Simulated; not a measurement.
# H on Sb (Antimony) (001)

This session takes Sb (Antimony) and sets out to prepare the clean (001) slab, then compare the adsorption sites of H.

Method: DFT PBE+D3(BJ), scalar-relativistic, plane waves, PAW.

1 further run of the same task is left out (set aside as unsound or not needed).

**1. Starting point**

Symmetry: R-3m, No. 166, trigonal system. Conventional cell: a = 4.323 Å, b = 4.323 Å, c = 11.039 Å, α = 90.00°, β = 90.00°, γ = 120.00°. Sb (site symmetry 3m) is surrounded by 6 Sb at 2.93 to 3.29 Å.

As a file:

```
Sb
1.0
     2.16161    1.24801    3.67967
    -2.16161    1.24801    3.67967
     0.00000   -2.49601    3.67967
Sb
2
Direct
  0.23615 0.23615 0.23615
  0.76385 0.76385 0.76385
```

This cell was relaxed beforehand with the same method: volume 29.78 Å³/atom, gap on the mesh none (metal).

**2. Cutting the slab**

Planes are indexed in the bulk's conventional cell (R-3m (No. 166)), a = 4.323 Å, b = 4.323 Å, c = 11.039 Å, α = 90.00°, β = 90.00°, γ = 120.00°.

A (001) slab, 5.2 Å thick as cut, with 17 Å of vacuum; its outer planes are Sb (top) and Sb (bottom).

The slab as cut. Its planes from the bottom up:

| plane | atoms per cell | height over the lowest (Å) |
| --- | --- | --- |
| 1 | Sb | 0.00 |
| 2 | Sb | 1.53 |
| 3 | Sb | 3.68 |
| 4 | Sb | 5.21 |

**3. Relaxing the clean slab**

Contents of input.yaml:

```yaml
crystal:
  lattice:
    - [4.3232166608, 0.0, 0.0]
    - [-2.1616083304, 3.7440154544, 0.0]
    - [0.0, 0.0, 22.2137026503]
  atoms:
    - { symbol: Sb, position: [0.3333333333, 0.6666666667, 0.3826466994] }
    - { symbol: Sb, position: [0.6666666667, 0.3333333333, 0.4517044401] }
    - { symbol: Sb, position: [0.0, 0.0, 0.5482955599] }
    - { symbol: Sb, position: [0.3333333333, 0.6666666667, 0.6173533006] }
basis:
  ecutwfc: 420
kpoints:
  mp_grid: { grid: [9, 9, 1] }
hamiltonian:
  xc: pbe
  dispersion: d3bj
scf:
  occupations: { method: gaussian, width: 0.1 }
output:
  forces: true
  eigenvalues: true
  write_density: true
  write_potential: true
  elf: true
  volumetric_format: npy
relax:
  adjacent_minimum: "off"
  f_tol: 0.03
  max_steps: 70
  constraints: [{ sites: [0, 1] }]
efield:
  axis: 3
  dipole_correction: true
```

Command:

```console
$ dft run input.yaml --threads 1 --pin off --max-ram 2560MiB --backend cpu --events-out ev --progress --plain --runs-dir out
```

Standard output:

```text
Warning: RAYON_NUM_THREADS=1 ignored (pool sized by the plan → 1); use --threads N
Engine: dft, x86_64-unknown-linux-gnu
Pseudopotentials: kind: paw
Pseudopotential: Sb, paw, valence charge 15, recommended cutoff 420 eV (normal), Sb.paw
Functional definition: PBE
  parameter kappa = 0.804
  parameter beta = 0.06672455060314922
  exchange = pbe_x(kappa = kappa, mu = beta*pi^2/3)
  correlation = pbe_c(beta = beta)
Crystal: 4 atoms, lattice volume = 359.555 Å³
Basis set: ecut = 420 eV, 7017 PW (Γ), exchange–correlation on 60×60×300 points (8 copies of the dense FFT grid, shifted against one another)
Bands: 36, of which v1, the nominal top of the filled ones, is band 30 counted from 1 (29 counted from 0)
Symmetry: 6 space group operations
k-points: 12 of 81 (time reversal used)
Non-local potential: Sb, projectors of the file, l = 0: 2, l = 1: 2, l = 2: 2, l = 3: 2
PAW form: soft (Blöchl's): semilocal exchange-correlation on the pseudo side does not see the compensation charge
PAW one-centre angular grid: Sb, 590 points (default); XC on 64 Gauss nodes
Initial density: superposition of atomic densities (neutral atoms: chi_scale 0, normalization atom), corrected by the library's trained network
Initial wavefunctions: pseudopotential atomic-orbital guess
Functional: x = pbe(κ = 0.804, μ = 0.2195149727645171), c = pbe(β = 0.06672455060314922)
SCF iter   1: F=—  HF=-25938.972384 eV  |F-HF|=—  |Δ(HF+E_count)|=         —  Δρ=1.18e-3  dr2=1.53e-2  ethr=1.77e-3  p=0.000 e·Å  D=7.11e-14 V/Å  ΔV_dip=-0.00 eV  dr2_dipole=2.00e-8  V_vac-E_F(+/−)=4.32/4.32 eV  ⟨swp⟩=10.0  Hψ=2086  notcnv=0
efield: sawtooth ramp at fractional position 0.9500 (placed from the atoms, in the widest stretch of the axis that holds none; the zero of the levels goes with the place), width 0.1000; the density the first Hamiltonian is built on has a dipole p = 0.000 e·Å; the dipole correction subtracts the counter field D = 7.11e-14 V/Å, which shifts the + side's vacuum level by -0.00 eV against the − side's; the planar-averaged density in the ramp window peaks in size at 8.1e-6 e/Å³
preconditioner: auto → LDOS  [insulator: Δε(μ)=0.138 eV  Ē_g=7.504 eV  σ=0.100 eV  W_gap=0.59  n_scr=68 (ndim 8)  ℏωp=8.8 eV  f_vac=0.604  D(μ)=0.37/eV (n_scr^D=2)  ε∞_Penn≈2.4  β→1.0]
SCF iter   2: F=—  HF=-25938.986434 eV  |F-HF|=—  |Δ(HF+E_count)|=   1.41e-2  Δρ=1.94e-3  dr2=9.91e-2  ethr=2.55e-5  p=-0.000 e·Å  D=-7.19e-5 V/Å  ΔV_dip=0.00 eV  dr2_dipole=4.01e-7  V_vac-E_F(+/−)=4.44/4.44 eV  ⟨swp⟩=3.8  Hψ=1157  notcnv=0  defer=17
SCF iter   3: F=—  HF=-25938.971615 eV  |F-HF|=—  |Δ(HF+E_count)|=   1.48e-2  Δρ=4.71e-4  dr2=3.92e-3  ethr=2.55e-5  p=0.000 e·Å  D=3.58e-7 V/Å  ΔV_dip=-0.00 eV  dr2_dipole=4.70e-8  V_vac-E_F(+/−)=4.27/4.27 eV  ⟨swp⟩=2.2  Hψ=714  notcnv=0  defer=17
SCF iter   4: F=—  HF=-25938.970937 eV  |F-HF|=—  |Δ(HF+E_count)|=   6.78e-4  Δρ=1.17e-4  dr2=6.98e-5  ethr=6.53e-6  p=-0.000 e·Å  D=-1.69e-5 V/Å  ΔV_dip=0.00 eV  dr2_dipole=3.77e-8  V_vac-E_F(+/−)=4.30/4.30 eV  ⟨swp⟩=2.4  Hψ=721  notcnv=0  defer=3
iter 5 did not close the SCF: its close was put off for the readings that it lacked (scf_convergence_deferred on its scf_iter line)
SCF iter   5: F=-25938.970930 eV  HF=-25938.970932 eV  |F-HF|=2.94e-6  |Δ(HF+E_count)|=   4.46e-6  Δρ=3.28e-5  dr2=3.86e-6  ethr=1.16e-7  p=0.000 e·Å  D=2.07e-5 V/Å  ΔV_dip=-0.00 eV  dr2_dipole=1.35e-7  V_vac-E_F(+/−)=4.29/4.29 eV  ⟨swp⟩=2.1  Hψ=779  notcnv=0  defer=3
SCF iter   6: F=-25938.970931 eV  HF=-25938.970932 eV  |F-HF|=7.21e-7  |Δ(HF+E_count)|=   7.22e-7  Δρ=6.84e-6  dr2=7.64e-7  ethr=6.44e-9  p=-0.000 e·Å  D=-2.95e-5 V/Å  ΔV_dip=0.00 eV  dr2_dipole=2.79e-7  V_vac-E_F(+/−)=4.29/4.29 eV  ⟨swp⟩=16.6  Hψ=3906  notcnv=0
SCF 1 converged in 6 iterations: F = -25938.970931 eV  dr2 = 7.64e-7
relax step   1: F+E_penalty+E_count = -25938.97093103 eV  Δ(F+E_penalty+E_count) = +0.000e0 eV  max|allowed force component| = 1.457e-1 eV/Å  Δτ_max = 0.0000 Å  (6 SCF iters, dr2 threshold 2.25e-5 eV, accepted)
Initial density: handed on by an earlier stage of this run
Initial wavefunctions: those handed on with the density
iter 1 solved again at ethr=1.46e-5 eV; its pass at ethr=3.10e-3 eV (dr2=8.77e-3 eV) is discarded
SCF iter   1: F=—  HF=-25938.976147 eV  |F-HF|=—  |Δ(HF+E_count)|=         —  Δρ=2.17e-3  dr2=7.96e-3  ethr=1.46e-5  p=-0.000 e·Å  D=-2.95e-5 V/Å  ΔV_dip=0.00 eV  dr2_dipole=3.58e-5  V_vac-E_F(+/−)=4.24/4.24 eV  ⟨swp⟩=2.0  Hψ=1640  notcnv=0  defer=16
efield: sawtooth ramp at fractional position 0.9500 (handed on by an earlier solve), width 0.1000; the density the first Hamiltonian is built on has a dipole p = -0.000 e·Å; the dipole correction subtracts the counter field D = -2.95e-5 V/Å, which shifts the + side's vacuum level by +0.00 eV against the − side's; the planar-averaged density in the ramp window peaks in size at 1.7e-7 e/Å³
preconditioner: auto → LDOS  [insulator: Δε(μ)=0.406 eV  Ē_g=7.435 eV  σ=0.100 eV  W_gap=0.60  n_scr=68 (ndim 8)  ℏωp=8.8 eV  f_vac=0.598  D(μ)=0.50/eV (n_scr^D=2)  ε∞_Penn≈2.4  β→1.0]
SCF iter   2: F=—  HF=-25938.977069 eV  |F-HF|=—  |Δ(HF+E_count)|=   9.22e-4  Δρ=3.27e-4  dr2=1.33e-3  ethr=1.33e-5  p=-0.001 e·Å  D=-6.27e-4 V/Å  ΔV_dip=0.01 eV  dr2_dipole=5.98e-5  V_vac-E_F(+/−)=4.27/4.25 eV  ⟨swp⟩=2.5  Hψ=654  notcnv=0  defer=16
SCF iter   3: F=—  HF=-25938.977260 eV  |F-HF|=—  |Δ(HF+E_count)|=   1.90e-4  Δρ=3.08e-4  dr2=3.76e-3  ethr=2.21e-6  p=-0.002 e·Å  D=-1.02e-3 V/Å  ΔV_dip=0.02 eV  dr2_dipole=4.49e-4  V_vac-E_F(+/−)=4.23/4.20 eV  ⟨swp⟩=2.9  Hψ=851  notcnv=0  defer=16  recentre
SCF iter   4: F=—  HF=-25938.976812 eV  |F-HF|=—  |Δ(HF+E_count)|=   4.48e-4  Δρ=6.93e-5  dr2=1.42e-4  ethr=2.21e-6  p=0.000 e·Å  D=1.48e-4 V/Å  ΔV_dip=-0.00 eV  dr2_dipole=2.45e-5  V_vac-E_F(+/−)=4.24/4.25 eV  ⟨swp⟩=2.5  Hψ=603  notcnv=0  defer=16
SCF iter   5: F=—  HF=-25938.976852 eV  |F-HF|=—  |Δ(HF+E_count)|=   4.05e-5  Δρ=1.44e-5  dr2=1.77e-6  ethr=2.37e-7  p=-0.000 e·Å  D=-1.35e-4 V/Å  ΔV_dip=0.00 eV  dr2_dipole=3.68e-7  V_vac-E_F(+/−)=4.24/4.24 eV  ⟨swp⟩=2.0  Hψ=472  notcnv=0  defer=16
SCF iter   6: F=—  HF=-25938.976852 eV  |F-HF|=—  |Δ(HF+E_count)|=   1.71e-7  Δρ=7.20e-6  dr2=1.37e-6  ethr=2.21e-9  p=-0.000 e·Å  D=-4.64e-5 V/Å  ΔV_dip=0.00 eV  dr2_dipole=3.78e-7  V_vac-E_F(+/−)=4.24/4.24 eV  ⟨swp⟩=18.6  Hψ=3789  notcnv=0
SCF iter   7: F=-25938.976852 eV  HF=-25938.976852 eV  |F-HF|=7.27e-9  |Δ(HF+E_count)|=   7.47e-9  Δρ=2.94e-6  dr2=5.76e-8  ethr=2.21e-9  p=-0.000 e·Å  D=-7.14e-5 V/Å  ΔV_dip=0.00 eV  dr2_dipole=1.05e-8  V_vac-E_F(+/−)=4.24/4.24 eV  ⟨swp⟩=10.8  Hψ=2891  notcnv=0
SCF 2 converged in 7 iterations: F = -25938.976852 eV  dr2 = 5.76e-8
relax step   2: F+E_penalty+E_count = -25938.97685239 eV  Δ(F+E_penalty+E_count) = -5.921e-3 eV  max|allowed force component| = 2.326e-2 eV/Å  Δτ_max = 0.1196 Å  (7 SCF iters, dr2 threshold 1.33e-6 eV, accepted)
iter 1 solved again at ethr=9.53e-11 eV; its pass at ethr=3.10e-3 eV (dr2=5.72e-8 eV) is discarded
SCF iter   1: F=—  HF=-25938.976857 eV  |F-HF|=—  |Δ(HF+E_count)|=         —  Δρ=2.93e-6  dr2=5.71e-8  ethr=9.53e-11  p=-0.000 e·Å  D=-7.14e-5 V/Å  ΔV_dip=0.00 eV  dr2_dipole=1.03e-8  V_vac-E_F(+/−)=4.24/4.24 eV  ⟨swp⟩=1.0  Hψ=1152  notcnv=0
efield: sawtooth ramp at fractional position 0.9500 (handed on by an earlier solve), width 0.1000; the density the first Hamiltonian is built on has a dipole p = -0.000 e·Å; the dipole correction subtracts the counter field D = -7.14e-5 V/Å, which shifts the + side's vacuum level by +0.00 eV against the − side's; the planar-averaged density in the ramp window peaks in size at 1.3e-7 e/Å³
preconditioner: auto → LDOS  [insulator: Δε(μ)=0.409 eV  Ē_g=7.437 eV  σ=0.100 eV  W_gap=0.61  n_scr=68 (ndim 8)  ℏωp=8.8 eV  f_vac=0.598  D(μ)=0.51/eV (n_scr^D=2)  ε∞_Penn≈2.4  β→1.0]
SCF iter   2: F=—  HF=-25938.976852 eV  |F-HF|=—  |Δ(HF+E_count)|=   4.92e-6  Δρ=2.89e-6  dr2=2.55e-7  ethr=9.52e-11  p=-0.000 e·Å  D=-9.11e-5 V/Å  ΔV_dip=0.00 eV  dr2_dipole=8.32e-8  V_vac-E_F(+/−)=4.24/4.24 eV  ⟨swp⟩=11.8  Hψ=3092  notcnv=0
SCF iter   3: F=-25938.976852 eV  HF=-25938.976852 eV  |F-HF|=5.16e-8  |Δ(HF+E_count)|=   2.20e-8  Δρ=9.69e-7  dr2=4.00e-8  ethr=9.52e-11  p=-0.000 e·Å  D=-6.82e-5 V/Å  ΔV_dip=0.00 eV  dr2_dipole=1.46e-8  V_vac-E_F(+/−)=4.24/4.24 eV  ⟨swp⟩=7.8  Hψ=2926  notcnv=0
SCF 3 converged in 3 iterations: F = -25938.976852 eV  dr2 = 4.00e-8
relax step   3: F+E_penalty+E_count = -25938.97685239 eV  Δ(F+E_penalty+E_count) = +6.294e-10 eV  max|allowed force component| = 2.320e-2 eV/Å  Δτ_max = 0.0000 Å  (3 SCF iters, accepted)
SCF converged after 3 iterations
Free energy (F): -25938.976852 eV
Harris-Foulkes:  -25938.976852 eV  (|F-HF|=5.16e-8)
Internal energy: -25938.974318 eV  (E = F + TS)
E sigma→0 (E₀):  -25938.975585 eV
Entropy (-TS):   -0.002534 eV (-0.634 meV/atom)
Fermi energy:    0.545855 eV
Dipole field:    D = -0.000189 V/Å  (p = -0.000376 e·Å, saw-weighted, corrected)
Work function:   Φ+ = 4.2415 eV   Φ− = 4.2373 eV
Levels:          The Fermi level and band energies are counted from a zero that moves with the ramp; work functions are not
--- Per-component energies (eV) ---
  E_band       = -1235.832038
  E_kinetic    = 824.815216
  E_local      = -40408.712085  (includes V_loc(G=0)·N_el)
  E_nonlocal   = 1448.217885
  E_hartree    = 19629.435303
  E_xc         = -551.791869
  E_vxc        = -382.145134  (∫ρ·V_xc dr)
  E_paw        = -18300.870219  (= ΣΔE_a)
  E_vpaw       = -1976.891319  (= ΣTr[D̂ρ^β])
  E_aug_tail   = -0.000006  (compensation charges beyond the density's cutoff)
  E_efield     = 0.000000  (sawtooth field / dipole correction)
  E_vefield    = 0.000670  (∫n·V_field dr)
  E_ewald      = 11421.221108
  E_disp       = -1.289651  (pairwise vdW)
  E_smearing   = -0.002534  (= −TS)
  E_closure    = 0.000000  (closes the sum)
  Σ components = -25938.976852   (vs F -25938.976852, Δ=0.00e0)
--- Forces (eV/Å), atoms counted from 1 ---
  atom   1  Sb     0.00000000     0.00000000     0.04010863
  atom   2  Sb     0.00000000    -0.00000000    -0.00065893
  atom   3  Sb     0.00000000     0.00000000    -0.02320474
  atom   4  Sb    -0.00000000     0.00000000    -0.01624516
  max |Σ_I F_I| component: 2.00e-7 eV/Å
--- Band table (eV; the first three rows and the last of 12) ---
  k-point 0: bands = ["-28.7491", "-28.7491", "-28.7166", "-28.7166", "-28.6872", "-28.6872", "-28.6782", "-28.6782", "-28.6668", "-28.6492", "-28.5033", "-28.5033", "-28.5007", "-28.5007", "-28.4614", "-28.4602", "-28.4492", "-28.4492", "-28.4414", "-28.4414", "-11.5479", "-10.7424", "-7.2113", "-5.2858", "-0.8849", "-0.8849", "-0.7948", "-0.5845", "-0.5845", "0.2764", "0.5258", "1.5857", "1.5857", "2.4059", "2.7875", "2.7875"]
  k-point 1: bands = ["-28.7486", "-28.7444", "-28.7162", "-28.7141", "-28.6860", "-28.6852", "-28.6779", "-28.6769", "-28.6654", "-28.6492", "-28.5047", "-28.5042", "-28.5018", "-28.5013", "-28.4622", "-28.4610", "-28.4521", "-28.4497", "-28.4451", "-28.4419", "-11.4285", "-10.6314", "-7.1903", "-5.4748", "-1.8654", "-1.4135", "-1.2361", "-0.6733", "-0.6270", "0.4560", "1.0466", "1.7551", "1.8222", "2.4423", "3.0414", "3.2308"]
  k-point 2: bands = ["-28.7473", "-28.7317", "-28.7151", "-28.7081", "-28.6832", "-28.6804", "-28.6759", "-28.6734", "-28.6616", "-28.6492", "-28.5087", "-28.5061", "-28.5055", "-28.5032", "-28.4663", "-28.4648", "-28.4571", "-28.4530", "-28.4511", "-28.4431", "-11.0757", "-10.3099", "-7.2138", "-6.0667", "-3.0858", "-1.9544", "-1.7807", "-1.0130", "-0.8551", "-0.2801", "1.2531", "2.1834", "2.2527", "2.8108", "3.5783", "3.8702"]
  k-point 11: bands = ["-28.7307", "-28.7282", "-28.7031", "-28.6825", "-28.6787", "-28.6731", "-28.6711", "-28.6541", "-28.6522", "-28.6471", "-28.5282", "-28.5264", "-28.5075", "-28.5060", "-28.4814", "-28.4801", "-28.4612", "-28.4599", "-28.4531", "-28.4519", "-8.8428", "-8.8368", "-8.6519", "-8.5073", "-3.8623", "-3.8560", "-2.5838", "-1.7263", "-1.7251", "-1.1570", "2.0045", "2.0056", "2.5272", "4.2954", "4.2975", "4.8339"]
--- Relaxed structure (3 steps of the walk, 3 accepted, 0 SCFs on fresh bases) ---
  F+E_penalty+E_count = -25938.97685239 eV   max|allowed force component| = 2.320e-2 eV/Å
  atoms:
    - { symbol: Sb, position: [0.3333333333333333, 0.6666666666666666, 0.3826466994] }
    - { symbol: Sb, position: [0.6666666666666667, 0.3333333333333333, 0.45170444009999994] }
    - { symbol: Sb, position: [-1.4957471720985835e-17, -2.312964634743449e-17, 0.5536791901995708] }
    - { symbol: Sb, position: [0.3333333333333333, 0.6666666666666666, 0.6225791548961572] }
```

Run time: 27 s. Hardware: 1 thread of Intel Xeon 6975P-C (Granite Rapids), shared host; peak memory 0.53 GiB.

Step by step:

```
step  energy from step 1 (eV/cell)  largest force component (eV/Å)
   1                        0.0000                          0.1457
   2                       -0.0059                          0.0233
   3                       -0.0059                          0.0232
```

Step 1 is the start.

The cell repeats along c, and a dipole correction in the vacuum removes the field between the copies.

Atoms 1, 2, counted from 1, stay fixed.

From the log: work function 4.24 eV.

Plane-averaged electrostatic potential energy of an electron across the slab, counted from the Fermi level:

z (Å), V (eV) and a bar:
```
     2.67       4.24 ##############################
     2.96       4.24 ##############################
     3.26       4.24 ##############################
     3.55       4.24 ##############################
     4.15       4.24 ##############################
     4.44       4.24 ##############################
     4.74       4.24 ##############################
     5.04       4.23 ##############################
     5.33       4.23 ##############################
     5.63       4.21 ##############################
     6.22       4.13 ##############################
     6.52       4.01 #############################
     6.81       3.75 ############################
     7.11       3.18 ###########################
     7.40       1.96 #######################
     7.70      -0.47 ###############
     8.29      -4.41 ###
     8.59      -5.04 #
     8.89      -5.18 #
     9.18      -5.39 
     9.48      -5.29 
     9.77      -5.15 #
    10.37      -4.05 ####
    10.66      -2.38 #########
    10.96      -0.32 ################
    11.25       0.21 ##################
    11.55      -1.52 ############
    11.85      -3.48 ######
    12.44      -5.11 #
    12.74      -5.22 #
    13.03      -5.45 
    13.33      -5.27 #
    13.62      -5.14 #
    13.92      -4.75 ##
    14.51      -1.52 ############
    14.81       1.13 ####################
    15.11       2.82 ##########################
    15.40       3.58 ############################
    15.70       3.93 #############################
    15.99       4.10 ##############################
    16.59       4.21 ##############################
    16.88       4.23 ##############################
    17.18       4.23 ##############################
    17.47       4.24 ##############################
    17.77       4.24 ##############################
    18.07       4.24 ##############################
    18.66       4.24 ##############################
    18.96       4.24 ##############################
    19.25       4.24 ##############################
    19.55       4.24 ##############################
```

Density in a lattice plane of the grid's cell (edges 4.32 and 22.21 Å, at 0.667 of the third edge), which holds Sb.

Ten even steps from ' ' (0.00 e/Å³) to '@' (8.99 e/Å³):
```
            
            
            
            
            
            
    --      
    ++      
            
            
            
  ..@@..    
    ..      
            
            
            
            
            
            
            
```
Columns run along the first of these edges and rows up along the second, over one cell in 6 and 20 even steps from the bottom left corner. Atoms in the plane (fractional): Sb at (0.33, 0.38), Sb at (0.33, 0.62).

ELF in the same plane.

Ten even steps from ' ' (0.00) to '@' (0.84):
```
            
            
            
            
  ::--::    
--@@@@@@--  
**++::++++  
**--  --**--
++------++==
::      ::--
++======++==
**--  --++--
**++--++++  
::%%@@%%::  
  ..::..    
            
            
            
            
            
```
Columns run along the first of these edges and rows up along the second, over one cell in 6 and 20 even steps from the bottom left corner. Atoms in the plane (fractional): Sb at (0.33, 0.38), Sb at (0.33, 0.62).

Both are smooth fields of the valence electrons: close to the nuclei they are not physical.

Maxima of ELF outside the ion cores: 0.85 beside Sb, off the lines to its neighbours, 1.6 Å from Sb; 0.69 on the Sb–Sb line, 1.4 Å from Sb.

[end of part 1 of 4]
